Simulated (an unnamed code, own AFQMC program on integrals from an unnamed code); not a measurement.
**SiGe₄H₉ (doublet): AFQMC on the coupled-cluster ladder as a fragment species, def2-SVP**

How near does AFQMC come to the top of the ladder for SiGe₄H₉ (doublet)?


The runs, in order: CCSD(T) on UHF; PBE (unrestricted); CCSD(T) on UHF; MP2 on UHF; PBE (unrestricted); r2SCAN (unrestricted); r2SCAN (unrestricted); PBE0 (unrestricted); B3LYP (unrestricted); wB97M-V (unrestricted); B2PLYP (unrestricted); PBE0 (unrestricted); B3LYP (unrestricted); wB97M-V (unrestricted); B2PLYP (unrestricted); Phaseless AFQMC, CISD trial on UHF.

1 further run of the same task is left out (it didn't finish). Runs told in other sessions of the task aren't counted.

**1. The geometry**

The geometry is a PBE0/def2-SVP stationary point (not a proven minimum). No spin-orbit coupling is included. The filled d shell of Ge may be among the frozen orbitals whatever the setting's name suggests.

14 atoms, charge 0, spin multiplicity 2.

Atoms are counted from 1 here; the program's logs count them from 0.

Bond lengths: Si1–Ge2 2.389 Å, Si1–Ge5 2.399 Å, Si1–H6 1.496 Å, Si1–H7 1.497 Å, Ge2–Ge3 2.441 Å, Ge2–H8 1.551 Å, Ge3–Ge4 2.451 Å, Ge3–H9 1.542 Å, Ge3–H10 1.542 Å, Ge4–Ge5 2.443 Å, Ge4–H11 1.543 Å, Ge4–H12 1.542 Å, Ge5–H13 1.543 Å, Ge5–H14 1.543 Å. Angles: Ge2–Si1–Ge5 103.8°, Ge2–Si1–H6 112.5°, Ge2–Si1–H7 109.4°, Ge5–Si1–H6 112.9°, Ge5–Si1–H7 109.0°, H6–Si1–H7 109.0°, Si1–Ge2–Ge3 106.8°, Si1–Ge2–H8 111.3°, Ge3–Ge2–H8 111.2°, Ge2–Ge3–Ge4 105.2°, Ge2–Ge3–H9 110.2°, Ge2–Ge3–H10 111.2°, Ge4–Ge3–H9 109.7°, Ge4–Ge3–H10 112.1°, H9–Ge3–H10 108.3°, Ge3–Ge4–Ge5 106.0°, Ge3–Ge4–H11 110.0°, Ge3–Ge4–H12 111.1° and more.

**2. CCSD(T) on UHF**

in.yaml

```yaml
crystal:
  periodic: [false, false, false]
  atoms:
    - {symbol: Si, position_ang: [-1.650756, -0.981769, 0.682198]}
    - {symbol: Ge, position_ang: [0.547645, -1.890517, 0.457575]}
    - {symbol: Ge, position_ang: [1.822242, -0.322069, -0.910805]}
    - {symbol: Ge, position_ang: [0.578798, 1.787221, -0.800052]}
    - {symbol: Ge, position_ang: [-1.290326, 1.389775, 0.722171]}
    - {symbol: H, position_ang: [-2.357029, -1.484116, 1.901089]}
    - {symbol: H, position_ang: [-2.459150, -1.332624, -0.527470]}
    - {symbol: H, position_ang: [1.214197, -2.098309, 1.842060]}
    - {symbol: H, position_ang: [1.881925, -0.815069, -2.370495]}
    - {symbol: H, position_ang: [3.266109, -0.172979, -0.391505]}
    - {symbol: H, position_ang: [0.057038, 2.165735, -2.201731]}
    - {symbol: H, position_ang: [1.475420, 2.934264, -0.291968]}
    - {symbol: H, position_ang: [-0.871410, 1.805594, 2.147804]}
    - {symbol: H, position_ang: [-2.539194, 2.204024, 0.325380]}
basis:
  gaussian: {orbitals: def2-SVP}
magnetization: {spin_polarized: true, initial_magnetization: 1}
correlation: {method: ccsd_t, electrons: outside_noble_gas, hamiltonian_folder: ham}
```

The run is started by

```bash
> dft run in.yaml --threads 1 --pin off --events-out ev --progress --plain --max-ram 16896MiB --backend cuda --devices 0, --max-vram 18GiB
```

Output, cut to the lines that bear on the results:

```text
Functional definition: HF
  name "HF"
  cite "Fock, Z. Phys. 61, 126 (1930) doi:10.1007/BF01340294"
  parent pbe
[...]
1880 factors; integrals over basis functions are off by at most 1.5e-3 eV
[...]
mean field -233868.43733868 eV, -8594.5065504760 hartree, gradient 2.9e-6 eV, S^2 0.759279; 1 other end points of the search recorded, 0 dependent functions left out
determinant -233868.43733868 eV, -8594.5065504760 hartree, with singles and doubles -233883.38387474 eV, -8595.0558255452 hartree
determinant -233865.05079632 eV, -8594.3820973398 hartree, with singles and doubles -233880.33383623 eV, -8594.9437386972 hartree
61 core orbitals not correlated: weight in the atoms' cores, before any rotation towards them, 0.999 or more for the frozen orbitals, at most 0.000 for the correlated occupied ones
reference -233868.43733868 eV, -8594.5065504760 hartree; 15, 14 occupied and 115, 116 virtual orbitals, 1880 factors
second order -12.55081755 eV of doubles, -0.00000000 eV of singles
cycle   1  -14.94654950 eV  change   -1.3e-5 eV  update   8.0e-4
[...]
cycle   7  -14.94664604 eV  change    1.4e-5 eV  update   5.3e-6
perturbative correction -0.51113801 eV, -0.0187839752 hartree
Total energy: -233883.89512272 eV, -8595.0746135619 hartree
```

It took 9 s on 1 × NVIDIA H100 80GB HBM3 with 1 thread of AMD EPYC 7R13 (Zen 3), shared host; peak host memory 3.8 GiB.

From the report: ⟨S²⟩ of the determinant 0.759 (pure doublet: 0.75); correlation -15.4578 eV; T1 0.015; largest double amplitude 0.02.

This run also writes the integrals to the folder ham.

**3. PBE (unrestricted)**

in.yaml, as its differences from that of step 2:

```diff
@@ -20,2 +20,3 @@
 magnetization: {spin_polarized: true, initial_magnetization: 1}
-correlation: {method: ccsd_t, electrons: outside_noble_gas, hamiltonian_folder: ham}
+hamiltonian: {xc: {name: PBE}}
+output: {orbitals: {seedname: orbitals}}
```

The run is started by

```bash
> dft run in.yaml --threads 1 --pin off --events-out ev --progress --plain --max-ram 5632MiB --backend cpu
```

Output:

```text
Functional definition: PBE
  name "PBE"
  cite "Perdew, Burke & Ernzerhof, Phys. Rev. Lett. 77, 3865 (1996) doi:10.1103/PhysRevLett.77.3865"
  parent pbe
  parameter kappa = 0.804
  parameter beta = 0.06672455060314922
  exchange = pbe_x(kappa = kappa, mu = beta*pi^2/3)
  correlation = pbe_c(beta = beta)
2122 factors; their error is unknown
mean field evaluation 1: about -234025.6810 eV, gradient 2.8e1 eV
mean field evaluation 2: about -234026.0843 eV, gradient 3.0e1 eV
mean field evaluation 4: about -234027.9587 eV, gradient 1.4e0 eV
mean field evaluation 8: about -234027.9619 eV, gradient 2.3e-2 eV
mean field evaluation 16: about -234027.8023 eV, gradient 1.1e-4 eV
mean field -234027.80226700 eV, -8600.3631035705 hartree, gradient 4.7e-5 eV, S^2 0.752255; 0 other end points of the search recorded, 0 dependent functions left out
reference -234027.80231659 eV, -8600.3631053929 hartree; 76, 75 occupied and 115, 116 virtual orbitals, 2122 factors
Total energy: -234027.80231659 eV, -8600.3631053929 hartree
```

Run time: 13 s. Hardware: 1 thread of AMD EPYC 7R13 (Zen 3), shared host; peak memory 3.8 GiB.

From the report: ⟨S²⟩ of the determinant 0.752 (pure doublet: 0.75).

**4. CCSD(T) on UHF**

in.yaml, as its differences from that of step 3:

```diff
@@ -18,5 +18,4 @@
 basis:
-  gaussian: {orbitals: def2-SVP}
+  gaussian: {orbitals: def2-TZVPP}
 magnetization: {spin_polarized: true, initial_magnetization: 1}
-hamiltonian: {xc: {name: PBE}}
-output: {orbitals: {seedname: orbitals}}
+correlation: {method: ccsd_t, electrons: outside_noble_gas}
```

The run is started by

```bash
> dft run in.yaml --threads 1 --pin off --events-out ev --progress --plain --max-ram 16896MiB --backend cuda --devices 0, --max-vram 18GiB
```

Output, cut to the lines that bear on the results:

```text
Functional definition: HF
  name "HF"
  cite "Fock, Z. Phys. 61, 126 (1930) doi:10.1007/BF01340294"
  parent pbe
[...]
2209 factors; integrals over basis functions are off by at most 1.1e-3 eV
[...]
mean field -233899.99201960 eV, -8595.6661636114 hartree, gradient 7.0e-6 eV, S^2 0.761194; 1 other end points of the search recorded, 0 dependent functions left out
determinant -233899.99201960 eV, -8595.6661636114 hartree, with singles and doubles -233918.28263040 eV, -8596.3383311604 hartree
determinant -233896.71226556 eV, -8595.5456348736 hartree, with singles and doubles -233915.32191365 eV, -8596.2295268266 hartree
61 core orbitals not correlated: weight in the atoms' cores, before any rotation towards them, 1.000 or more for the frozen orbitals, at most 0.000 for the correlated occupied ones
reference -233899.99201960 eV, -8595.6661636114 hartree; 15, 14 occupied and 284, 285 virtual orbitals, 2209 factors
second order -15.53197605 eV of doubles, -0.00000000 eV of singles
cycle   1  -17.86432658 eV  change    -1.2e0 eV  update   3.2e-2
[...]
cycle   9  -17.89715000 eV  change    2.2e-5 eV  update   1.4e-5
perturbative correction -0.74509431 eV, -0.0273817110 hartree
Total energy: -233918.63426391 eV, -8596.3512534536 hartree
```

It took 19 s on 1 × NVIDIA H100 80GB HBM3 with 1 thread of AMD EPYC 7R13 (Zen 3), shared host; peak host memory 3.8 GiB.

From the report: ⟨S²⟩ of the determinant 0.761 (pure doublet: 0.75); correlation -18.6422 eV; T1 0.015; largest double amplitude 0.02.

**5. MP2 on UHF**

in.yaml, as its differences from that of step 4:

```diff
@@ -18,4 +18,4 @@
 basis:
-  gaussian: {orbitals: def2-TZVPP}
+  gaussian: {orbitals: "def2-QZVPP.json"}
 magnetization: {spin_polarized: true, initial_magnetization: 1}
-correlation: {method: ccsd_t, electrons: outside_noble_gas}
+correlation: {method: mp2, electrons: outside_noble_gas}
```

The command is unchanged.

Output:

```text
Functional definition: HF
  name "HF"
  cite "Fock, Z. Phys. 61, 126 (1930) doi:10.1007/BF01340294"
  parent pbe
  exchange = exact_x
  correlation = 0
4391 factors; integrals over basis functions are off by at most 8.5e-4 eV
mean field evaluation 1: about -233901.9985 eV, gradient 1.4e1 eV
mean field evaluation 2: about -233901.9983 eV, gradient 1.4e1 eV
mean field evaluation 4: about -233904.6884 eV, gradient 3.7e0 eV
mean field evaluation 8: about -233904.7676 eV, gradient 4.3e-3 eV
mean field -233904.76763454 eV, -8595.8416642234 hartree, gradient 1.5e-6 eV, S^2 0.761542; 0 other end points of the search recorded, 0 dependent functions left out
61 core orbitals not correlated: weight in the atoms' cores, before any rotation towards them, 1.000 or more for the frozen orbitals, at most 0.000 for the correlated occupied ones
reference -233904.76763454 eV, -8595.8416642234 hartree; 15, 14 occupied and 620, 621 virtual orbitals, 4391 factors
second order -16.58427561 eV of doubles, -0.00000000 eV of singles
Total energy: -233921.35191015 eV, -8596.4511251108 hartree
```

Wall time 12 s (1 × NVIDIA H100 80GB HBM3 with 1 thread of AMD EPYC 7R13 (Zen 3), shared host); peak host memory 3.8 GiB.

From the report: ⟨S²⟩ of the determinant 0.762 (pure doublet: 0.75).

**6. PBE (unrestricted)**

in.yaml, as its differences from that of step 5:

```diff
@@ -18,4 +18,5 @@
 basis:
-  gaussian: {orbitals: "def2-QZVPP.json"}
+  gaussian: {orbitals: def2-TZVP}
 magnetization: {spin_polarized: true, initial_magnetization: 1}
-correlation: {method: mp2, electrons: outside_noble_gas}
+hamiltonian: {xc: {name: PBE}}
+output: {orbitals: {seedname: orbitals}}
```

The command is unchanged.

Output:

```text
Functional definition: PBE
  name "PBE"
  cite "Perdew, Burke & Ernzerhof, Phys. Rev. Lett. 77, 3865 (1996) doi:10.1103/PhysRevLett.77.3865"
  parent pbe
  parameter kappa = 0.804
  parameter beta = 0.06672455060314922
  exchange = pbe_x(kappa = kappa, mu = beta*pi^2/3)
  correlation = pbe_c(beta = beta)
2080 factors; their error is unknown
mean field evaluation 1: about -234056.3397 eV, gradient 3.4e1 eV
mean field evaluation 2: about -234056.2703 eV, gradient 4.1e1 eV
mean field evaluation 4: about -234059.1951 eV, gradient 2.1e0 eV
mean field evaluation 8: about -234059.2124 eV, gradient 1.9e-1 eV
mean field evaluation 16: about -234059.1636 eV, gradient 3.2e-4 eV
mean field -234059.16363013 eV, -8601.5156124080 hartree, gradient 3.8e-5 eV, S^2 0.752671; 0 other end points of the search recorded, 0 dependent functions left out
reference -234059.16368815 eV, -8601.5156145401 hartree; 76, 75 occupied and 207, 208 virtual orbitals, 2080 factors
Total energy: -234059.16368815 eV, -8601.5156145401 hartree
```

Wall time 2.2 s (1 × NVIDIA H100 80GB HBM3 with 1 thread of AMD EPYC 7R13 (Zen 3), shared host); peak host memory 3.8 GiB.

From the report: ⟨S²⟩ of the determinant 0.753 (pure doublet: 0.75).

**7. r2SCAN (unrestricted)**

in.yaml, as its differences from that of step 6:

```diff
@@ -18,5 +18,4 @@
 basis:
-  gaussian: {orbitals: def2-TZVP}
+  gaussian: {orbitals: def2-SVP}
 magnetization: {spin_polarized: true, initial_magnetization: 1}
-hamiltonian: {xc: {name: PBE}}
-output: {orbitals: {seedname: orbitals}}
+hamiltonian: {xc: {name: r2SCAN}}
```

The run is started by

```bash
> dft run in.yaml --threads 1 --pin off --events-out ev --progress --plain --max-ram 5632MiB --backend cpu
```

Output:

```text
Functional definition: r2SCAN
  name "r2SCAN"
  cite "Furness, Kaplan, Ning, Perdew & Sun, J. Phys. Chem. Lett. 11, 8208 (2020) doi:10.1021/acs.jpclett.0c02405"
  cite "Furness, Kaplan, Ning, Perdew & Sun, J. Phys. Chem. Lett. 11, 9248 (2020) doi:10.1021/acs.jpclett.0c03077"
  parent r2scan
  parameter k0 = 0.174
  parameter k1 = 0.065
  parameter a1 = 4.9479
  exchange = r2scan_x(k0 = k0, k1 = k1, a1 = a1)
  correlation = r2scan_c
2122 factors; their error is unknown
mean field evaluation 1: about -234064.4675 eV, gradient 2.1e1 eV
mean field evaluation 2: about -234064.9293 eV, gradient 2.0e1 eV
mean field evaluation 4: about -234065.7635 eV, gradient 9.1e-1 eV
mean field evaluation 8: about -234065.7763 eV, gradient 2.8e-2 eV
mean field evaluation 16: about -234065.6162 eV, gradient 2.0e-4 eV
mean field -234065.61616299 eV, -8601.7527386168 hartree, gradient 7.4e-5 eV, S^2 0.754793; 0 other end points of the search recorded, 0 dependent functions left out
reference -234065.61617907 eV, -8601.7527392079 hartree; 76, 75 occupied and 115, 116 virtual orbitals, 2122 factors
Total energy: -234065.61617907 eV, -8601.7527392079 hartree
```

It took 30 s on 1 thread of AMD EPYC 7R13 (Zen 3), shared host; peak memory 3.8 GiB.

From the report: ⟨S²⟩ of the determinant 0.755 (pure doublet: 0.75).

**8. r2SCAN (unrestricted)**

in.yaml, as its differences from that of step 7:

```diff
@@ -18,3 +18,3 @@
 basis:
-  gaussian: {orbitals: def2-SVP}
+  gaussian: {orbitals: def2-TZVP}
 magnetization: {spin_polarized: true, initial_magnetization: 1}
```

The run is started by

```bash
> dft run in.yaml --threads 1 --pin off --events-out ev --progress --plain --max-ram 16896MiB --backend cuda --devices 0, --max-vram 18GiB
```

Output:

```text
Functional definition: r2SCAN
  name "r2SCAN"
  cite "Furness, Kaplan, Ning, Perdew & Sun, J. Phys. Chem. Lett. 11, 8208 (2020) doi:10.1021/acs.jpclett.0c02405"
  cite "Furness, Kaplan, Ning, Perdew & Sun, J. Phys. Chem. Lett. 11, 9248 (2020) doi:10.1021/acs.jpclett.0c03077"
  parent r2scan
  parameter k0 = 0.174
  parameter k1 = 0.065
  parameter a1 = 4.9479
  exchange = r2scan_x(k0 = k0, k1 = k1, a1 = a1)
  correlation = r2scan_c
2080 factors; their error is unknown
mean field evaluation 1: about -234094.7092 eV, gradient 2.5e1 eV
mean field evaluation 2: about -234095.0481 eV, gradient 2.7e1 eV
mean field evaluation 4: about -234096.3809 eV, gradient 1.3e0 eV
mean field evaluation 8: about -234096.3989 eV, gradient 4.6e-2 eV
mean field evaluation 16: about -234096.3500 eV, gradient 1.8e-4 eV
mean field -234096.34999593 eV, -8602.8821861454 hartree, gradient 5.5e-5 eV, S^2 0.755742; 0 other end points of the search recorded, 0 dependent functions left out
reference -234096.35001539 eV, -8602.8821868603 hartree; 76, 75 occupied and 207, 208 virtual orbitals, 2080 factors
Total energy: -234096.35001539 eV, -8602.8821868603 hartree
```

Wall time 3 s (1 × NVIDIA H100 80GB HBM3 with 1 thread of AMD EPYC 7R13 (Zen 3), shared host); peak host memory 3.8 GiB.

From the report: ⟨S²⟩ of the determinant 0.756 (pure doublet: 0.75).

**9. PBE0 (unrestricted)**

in.yaml, as its differences from that of step 8:

```diff
@@ -20,2 +20,3 @@
 magnetization: {spin_polarized: true, initial_magnetization: 1}
-hamiltonian: {xc: {name: r2SCAN}}
+hamiltonian: {xc: {name: PBE0}}
+output: {orbitals: {seedname: orbitals}}
```

The command is unchanged.

Output:

```text
Functional definition: PBE0
  name "PBE0"
  cite "Adamo & Barone, J. Chem. Phys. 110, 6158 (1999) doi:10.1063/1.478522"
  cite "Perdew, Burke & Ernzerhof, Phys. Rev. Lett. 77, 3865 (1996) doi:10.1103/PhysRevLett.77.3865"
  parent pbe
  parameter a = 0.25
  parameter kappa = 0.804
  parameter beta = 0.06672455060314922
  exchange = (1 - a)*pbe_x(kappa = kappa, mu = beta*pi^2/3) + a*exact_x
  correlation = pbe_c(beta = beta)
1978 factors; integrals over basis functions are off by at most 9.8e-4 eV
mean field evaluation 1: about -234064.9702 eV, gradient 2.1e1 eV
mean field evaluation 2: about -234065.3150 eV, gradient 2.1e1 eV
mean field evaluation 4: about -234066.0468 eV, gradient 6.6e-1 eV
mean field evaluation 8: about -234066.1336 eV, gradient 1.1e-1 eV
mean field evaluation 16: about -234066.1337 eV, gradient 1.2e-4 eV
mean field -234066.13366440 eV, -8601.7717564428 hartree, gradient 1.8e-5 eV, S^2 0.754039; 0 other end points of the search recorded, 0 dependent functions left out
reference -234066.13370850 eV, -8601.7717580636 hartree; 76, 75 occupied and 207, 208 virtual orbitals, 1978 factors
Total energy: -234066.13370850 eV, -8601.7717580636 hartree
```

Run time: 2.8 s. Hardware: 1 × NVIDIA H100 80GB HBM3 with 1 thread of AMD EPYC 7R13 (Zen 3), shared host; peak host memory 3.8 GiB.

From the report: ⟨S²⟩ of the determinant 0.754 (pure doublet: 0.75).

**10. B3LYP (unrestricted)**

in.yaml, as its differences from that of step 9:

```diff
@@ -20,3 +20,2 @@
 magnetization: {spin_polarized: true, initial_magnetization: 1}
-hamiltonian: {xc: {name: PBE0}}
-output: {orbitals: {seedname: orbitals}}
+hamiltonian: {xc: {name: B3LYP}}
```

Same command.

Output, cut to the lines that bear on the results:

```text
Functional definition: B3LYP
  name "B3LYP"
  cite "Stephens, Devlin, Chabalowski & Frisch, J. Phys. Chem. 98, 11623 (1994) doi:10.1021/j100096a001"
  cite "Becke, Phys. Rev. A 38, 3098 (1988) doi:10.1103/PhysRevA.38.3098"
  cite "Lee, Yang & Parr, Phys. Rev. B 37, 785 (1988) doi:10.1103/PhysRevB.37.785"
  cite "Vosko, Wilk & Nusair, Can. J. Phys. 58, 1200 (1980) doi:10.1139/p80-159"
[...]
1978 factors; integrals over basis functions are off by at most 9.8e-4 eV
[...]
mean field -234103.61143360 eV, -8603.1490390577 hartree, gradient 1.7e-5 eV, S^2 0.752607; 0 other end points of the search recorded, 0 dependent functions left out
reference -234103.61180020 eV, -8603.1490525300 hartree; 76, 75 occupied and 207, 208 virtual orbitals, 1978 factors
Total energy: -234103.61180020 eV, -8603.1490525300 hartree
```

Wall time 2.7 s (1 × NVIDIA H100 80GB HBM3 with 1 thread of AMD EPYC 7R13 (Zen 3), shared host); peak host memory 3.8 GiB.

From the report: ⟨S²⟩ of the determinant 0.753 (pure doublet: 0.75).

**11. wB97M-V (unrestricted)**

in.yaml, as its differences from that of step 10:

```diff
@@ -20,2 +20,3 @@
 magnetization: {spin_polarized: true, initial_magnetization: 1}
-hamiltonian: {xc: {name: B3LYP}}
+hamiltonian: {xc: {name: wB97M-V}}
+output: {orbitals: {seedname: orbitals}}
```

Same command.

Output, cut to the lines that bear on the results:

```text
Functional definition: wB97M-V
  name "wB97M-V"
  cite "Mardirossian & Head-Gordon, J. Chem. Phys. 144, 214110 (2016) doi:10.1063/1.4952647"
  cite "Becke, J. Chem. Phys. 107, 8554 (1997) doi:10.1063/1.475007"
  cite "Vydrov & Van Voorhis, J. Chem. Phys. 133, 244103 (2010) doi:10.1063/1.3521275"
  # Of w^i u^j: cxij and so on, Table III.
[...]
  gx(w, u) = 1 - cx + cx01*u + cx10*w
  gss(w, u) = css00 + css04*u^4 + css10*w + css20*w^2 + css43*w^4*u^3
  gos(w, u) = cos00 + cos10*w + (cos20 + cos21*u)*w^2 + (cos60 + cos61*u)*w^6
[...]
      + integral(e_c_pw_mod_opposite_spin*gos(b97_w_opposite, b97_u_opposite)) + vv10(b, c)
1978 factors; integrals over basis functions are off by at most 9.8e-4 eV
478 factors; integrals over basis functions are off by at most 5.4e-6 eV
[...]
mean field -234083.90184919 eV, -8602.4247251905 hartree, gradient 2.6e-5 eV, S^2 0.752925; 0 other end points of the search recorded, 0 dependent functions left out
reference -234083.90191519 eV, -8602.4247276156 hartree; 76, 75 occupied and 207, 208 virtual orbitals, 1978 factors
Total energy: -234083.90191519 eV, -8602.4247276156 hartree
```

It took 6.5 s on 1 × NVIDIA H100 80GB HBM3 with 1 thread of AMD EPYC 7R13 (Zen 3), shared host; peak host memory 3.8 GiB.

From the report: ⟨S²⟩ of the determinant 0.753 (pure doublet: 0.75).

**12. B2PLYP (unrestricted)**

in.yaml, as its differences from that of step 11:

```diff
@@ -20,3 +20,3 @@
 magnetization: {spin_polarized: true, initial_magnetization: 1}
-hamiltonian: {xc: {name: wB97M-V}}
-output: {orbitals: {seedname: orbitals}}
+hamiltonian: {xc: {name: B2PLYP}}
+correlation: {electrons: outside_noble_gas}
```

Same command.

Output, cut to the lines that bear on the results:

```text
Functional definition: B2PLYP
  name "B2PLYP"
  cite "Grimme, J. Chem. Phys. 124, 034108 (2006) doi:10.1063/1.2148954"
  cite "Becke, Phys. Rev. A 38, 3098 (1988) doi:10.1103/PhysRevA.38.3098"
  cite "Lee, Yang & Parr, Phys. Rev. B 37, 785 (1988) doi:10.1103/PhysRevB.37.785"
[...]
1978 factors; integrals over basis functions are off by at most 9.8e-4 eV
[...]
mean field -234043.84674211 eV, -8600.9527271554 hartree, gradient 6.1e-6 eV, S^2 0.755298; 0 other end points of the search recorded, 0 dependent functions left out
61 core orbitals not correlated: weight in the atoms' cores, before any rotation towards them, 0.999 or more for the frozen orbitals, at most 0.000 for the correlated occupied ones
reference -234043.84697738 eV, -8600.9527358016 hartree; 15, 14 occupied and 207, 208 virtual orbitals, 1978 factors
second order -18.66833859 eV of doubles, -0.00000000 eV of singles
Total energy: -234048.88742880 eV, -8601.1379689747 hartree
```

Wall time 3.2 s (1 × NVIDIA H100 80GB HBM3 with 1 thread of AMD EPYC 7R13 (Zen 3), shared host); peak host memory 3.8 GiB.

From the report: ⟨S²⟩ of the determinant 0.755 (pure doublet: 0.75).

[end of part 1 of 2]
